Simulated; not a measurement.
# SiGeH₆ (singlet): one geometry, many settings at distance Ge1–H5 along a hydrogen transfer = 1.534 Å

What do other methods and options give for SiGeH₆ (singlet) at this geometry, and how long do they take?

Program: an electronic-structure code, Gaussian basis. Level of theory: the settings change from run to run. These are calculated values, not measurements.

6 further runs of the same task are left out: 6 that didn't finish.

**1. What is computed**

The geometry derives from fragments relaxed apart (PBE0/def2-TZVP) and kept rigid, so it is no stationary point. A hydrogen atom is moved between rigid fragments. No spin-orbit coupling is included. The filled d shell of Ge may be among the frozen orbitals whatever the setting's name suggests; the logs give the count.

8 atoms, charge 0, spin multiplicity 1.

Atoms are counted from 1 here; the program's logs count them from 0.

Bond lengths: Ge1–H2 1.534 Å, Ge1–H3 1.534 Å, Ge1–H4 1.534 Å, Ge1–H5 1.534 Å, Si6–H7 1.526 Å, Si6–H8 1.526 Å. Angles: H2–Ge1–H3 109.5°, H2–Ge1–H4 109.5°, H2–Ge1–H5 109.5°, H3–Ge1–H4 109.5°, H3–Ge1–H5 109.5°, H4–Ge1–H5 109.5°, H7–Si6–H8 91.2°.

**2. CISD/cc-pVDZ**

Contents of in.yaml:

```yaml
crystal:
  periodic: [false, false, false]
  atoms:
    - {symbol: Ge, position_ang: [-0.957960, 0.016507, 0.000000]}
    - {symbol: H, position_ang: [-1.469410, 1.463106, 0.000001]}
    - {symbol: H, position_ang: [-1.469410, -0.706793, 1.252791]}
    - {symbol: H, position_ang: [-1.469410, -0.706793, -1.252792]}
    - {symbol: H, position_ang: [0.576390, 0.016507, 0.000000]}
    - {symbol: Si, position_ang: [2.399040, 0.016507, 0.000000]}
    - {symbol: H, position_ang: [3.011220, -0.857778, 1.090012]}
    - {symbol: H, position_ang: [3.011220, -0.857777, -1.090013]}
basis:
  gaussian: {orbitals: cc-pVDZ}
correlation: {active_space: {ras: {orbitals: [7, 0, 49], electrons: 14, max_holes: 2, max_particles: 2}, fixed_orbitals: true}}
scf: {lower_state_search: off}
```

Run with:

```sh
dft run in.yaml --threads 1 --pin off --events-out ev --progress --plain --max-ram 2393MiB
```

The program printed:

```text
Functional definition: HF
  name "HF"
  cite "Fock, Z. Phys. 61, 126 (1930) doi:10.1007/BF01340294"
  parent pbe
  exchange = exact_x
  correlation = 0
these checks for a lower state are left out or cut short: stability, starts, cluster_reference, orbital_swaps, neighbouring_geometries, increment
767 factors; integrals over basis functions are off by at most 1.3e-3 eV
mean field evaluation 1: about -64425.6273 eV, gradient 1.3e1 eV
mean field evaluation 2: about -64425.6311 eV, gradient 1.3e1 eV
mean field evaluation 4: about -64426.6479 eV, gradient 1.2e0 eV
mean field evaluation 8: about -64426.6568 eV, gradient 1.4e-3 eV
mean field -64426.65680692 eV, -2367.6359676978 hartree, gradient 1.4e-6 eV, S^2 0.000000; 0 other end points of the search recorded, 0 dependent functions left out
reference -64426.65680692 eV, -2367.6359676978 hartree; 26, 26 occupied and 49, 49 virtual orbitals, 767 factors
state -64433.15347044 eV, -2367.8747156788 hartree
Total energy: -64433.15347044 eV, -2367.8747156788 hartree
Checks for a lower state left out: stability, starts, cluster_reference, orbital_swaps, neighbouring_geometries, increment
```

It took 2.9 s on 1 thread of AMD EPYC 7R43, shared host.

From the report: 84,724 determinants.

**3. MP2 on RHF/STO-3G**

Changes to in.yaml since step 2:

```diff
@@ -12,4 +12,5 @@
 basis:
-  gaussian: {orbitals: cc-pVDZ}
-correlation: {active_space: {ras: {orbitals: [7, 0, 49], electrons: 14, max_holes: 2, max_particles: 2}, fixed_orbitals: true}}
-scf: {lower_state_search: off}
+  gaussian: {orbitals: STO-3G}
+magnetization: {spin_polarized: false}
+hamiltonian: {pseudopotentials: {relativity: none}}
+correlation: {method: mp2, electrons: outside_noble_gas}
```

Launched as before.

The program printed:

```text
Functional definition: HF
  name "HF"
  cite "Fock, Z. Phys. 61, 126 (1930) doi:10.1007/BF01340294"
  parent pbe
  exchange = exact_x
  correlation = 0
353 factors; integrals over basis functions are off by at most 4.0e-5 eV
mean field evaluation 1: about -63693.5673 eV, gradient 9.4e0 eV
mean field evaluation 2: about -63693.5835 eV, gradient 9.3e0 eV
mean field evaluation 4: about -63694.1070 eV, gradient 5.4e-1 eV
mean field evaluation 8: about -63694.1092 eV, gradient 9.6e-7 eV
mean field -63694.10924662 eV, -2340.7153413954 hartree, gradient 2.9e-6 eV, S^2 0.000000; 0 other end points of the search recorded, 0 dependent functions left out; unrestricted orbitals would lower it
mean field evaluation 16: about -63694.1156 eV, gradient 1.6e-1 eV
19 core orbitals not correlated, not the lowest: weight in the atoms' cores, before any rotation towards them, 0.842 or more for the frozen orbitals, at most 0.076 for the correlated occupied ones
reference -63694.10924662 eV, -2340.7153413954 hartree; 7, 7 occupied and 7, 7 virtual orbitals, 353 factors
second order -2.16492578 eV of doubles, -0.00000000 eV of singles
Total energy: -63696.27417240 eV, -2340.7949009503 hartree
```

Wall time 0.27 s (1 thread of AMD EPYC 7R43, shared host).

**4. CCSD(T) on RHF/cc-pVDZ**

Changes to in.yaml since step 3:

```diff
@@ -12,5 +12,4 @@
 basis:
-  gaussian: {orbitals: STO-3G}
+  gaussian: {orbitals: cc-pVDZ, point_charges: [{charge: 0.50, position_ang: [7.478, 0.074, 0.067]}]}
 magnetization: {spin_polarized: false}
-hamiltonian: {pseudopotentials: {relativity: none}}
-correlation: {method: mp2, electrons: outside_noble_gas}
+correlation: {method: ccsd_t, electrons: valence}
```

The command is unchanged.

The program printed, cut to the lines that bear on the results:

```text
Functional definition: HF
  name "HF"
  cite "Fock, Z. Phys. 61, 126 (1930) doi:10.1007/BF01340294"
  parent pbe
[...]
767 factors; integrals over basis functions are off by at most 1.3e-3 eV
[...]
mean field -64426.71795965 eV, -2367.6382150193 hartree, gradient 1.0e-6 eV, S^2 0.000000; 0 other end points of the search recorded, 0 dependent functions left out; unrestricted orbitals would lower it
[...]
14 core orbitals not correlated: weight in the atoms' cores, before any rotation towards them, 1.000 or more for the frozen orbitals, at most 0.000 for the correlated occupied ones
reference -64426.71795965 eV, -2367.6382150193 hartree; 12, 12 occupied and 49, 49 virtual orbitals, 767 factors
second order -6.34037721 eV of doubles, -0.00000000 eV of singles
cycle   1  -7.38131449 eV  change    -1.0e0 eV  update   8.4e-2
[...]
cycle  11  -7.82190756 eV  change   -3.4e-6 eV  update   1.1e-5
perturbative correction -0.20265573 eV, -0.0074474608 hartree
Total energy: -64434.74252294 eV, -2367.9331122810 hartree
```

Wall time 3.7 s (1 thread of AMD EPYC 7R43, shared host).

From the report: correlation -8.0246 eV; T1 0.012; largest double amplitude 0.08.

**5. BCCD(T) on UHF/STO-3G**

Changes to in.yaml since step 4:

```diff
@@ -12,4 +12,5 @@
 basis:
-  gaussian: {orbitals: cc-pVDZ, point_charges: [{charge: 0.50, position_ang: [7.478, 0.074, 0.067]}]}
-magnetization: {spin_polarized: false}
-correlation: {method: ccsd_t, electrons: valence}
+  gaussian: {orbitals: STO-3G}
+magnetization: {spin_polarized: true, initial_magnetization: 0}
+correlation: {method: bccd_t, electrons: outside_noble_gas}
+output: {forces: true}
```

Same command.

The program printed, cut to the lines that bear on the results:

```text
Functional definition: HF
  name "HF"
  cite "Fock, Z. Phys. 61, 126 (1930) doi:10.1007/BF01340294"
  parent pbe
[...]
353 factors; integrals over basis functions are off by at most 4.0e-5 eV
[...]
mean field -63694.11985180 eV, -2340.7157311287 hartree, gradient 3.9e-6 eV, S^2 0.133665; 5 other end points of the search recorded, 0 dependent functions left out
determinant -63694.11985180 eV, -2340.7157311287 hartree, with singles and doubles -63697.38156465 eV, -2340.8355968651 hartree
determinant -63691.73296013 eV, -2340.6280144777 hartree, with singles and doubles -63695.20065293 eV, -2340.7554498377 hartree
19 core orbitals not correlated, not the lowest: weight in the atoms' cores, before any rotation towards them, 0.827 or more for the frozen orbitals, at most 0.093 for the correlated occupied ones
[...]
cycle  15  -3.27009203 eV  change    5.6e-8 eV  update   1.9e-7
perturbative correction -0.02176290 eV, -0.0007997717 hartree
[...]
Total energy: -63697.41170673 eV, -2340.8367045659 hartree
Atom 0 at    -0.957960     0.016507     0.000000 Å, force    -1.589996    -0.316054     0.000000 eV/Å
Atom 1 at    -1.469410     1.463106     0.000001 Å, force     0.520688    -1.284801    -0.000000 eV/Å
Atom 2 at    -1.469410    -0.706793     1.252791 Å, force     0.429321     0.639582    -1.113068 eV/Å
Atom 3 at    -1.469410    -0.706793    -1.252792 Å, force     0.429321     0.639582     1.113068 eV/Å
Atom 4 at     0.576390     0.016507     0.000000 Å, force    -1.365369    -0.124731    -0.000000 eV/Å
Atom 5 at     2.399040     0.016507     0.000000 Å, force     3.078510     0.224884     0.000000 eV/Å
Atom 6 at     3.011220    -0.857778     1.090012 Å, force    -0.751237     0.110769    -0.488055 eV/Å
Atom 7 at     3.011220    -0.857777    -1.090013 Å, force    -0.751237     0.110769     0.488055 eV/Å
Dipole moment:    -0.174993     0.015896    -0.000000 e Å
```

Run time: 1.8 s. Hardware: 1 thread of AMD EPYC 7R43, shared host.

From the report: ⟨S²⟩ of the determinant 0.134 (pure singlet: 0.00); correlation -3.2919 eV; largest double amplitude 0.13.

**6. The runs in one table**

```csv
level,correlated,functions,energy (eV),time
CISD/cc-pVDZ,outside noble gas,75,-64433.1535,2.9 s
MP2 on RHF/STO-3G,outside noble gas,33,-63696.2742,0.27 s
CCSD(T) on RHF/cc-pVDZ (beside a point charge),valence,75,-64434.7425,3.7 s
BCCD(T) on UHF/STO-3G,outside noble gas,33,-63697.4117,1.8 s
```

**7. Summary of results**

| quantity | value |
| --- | --- |
| runs | 4 |
| quickest | MP2 on RHF/STO-3G, 0.27 s |
| slowest | CCSD(T) on RHF/cc-pVDZ (beside a point charge), 3.7 s |

What this shows: Total energies in different bases, with other cores or another treatment of relativity can't be set against each other. CCSD(T) on RHF/cc-pVDZ (beside a point charge) took 14 times as long as MP2 on RHF/STO-3G; the jobs differ in more than the method.
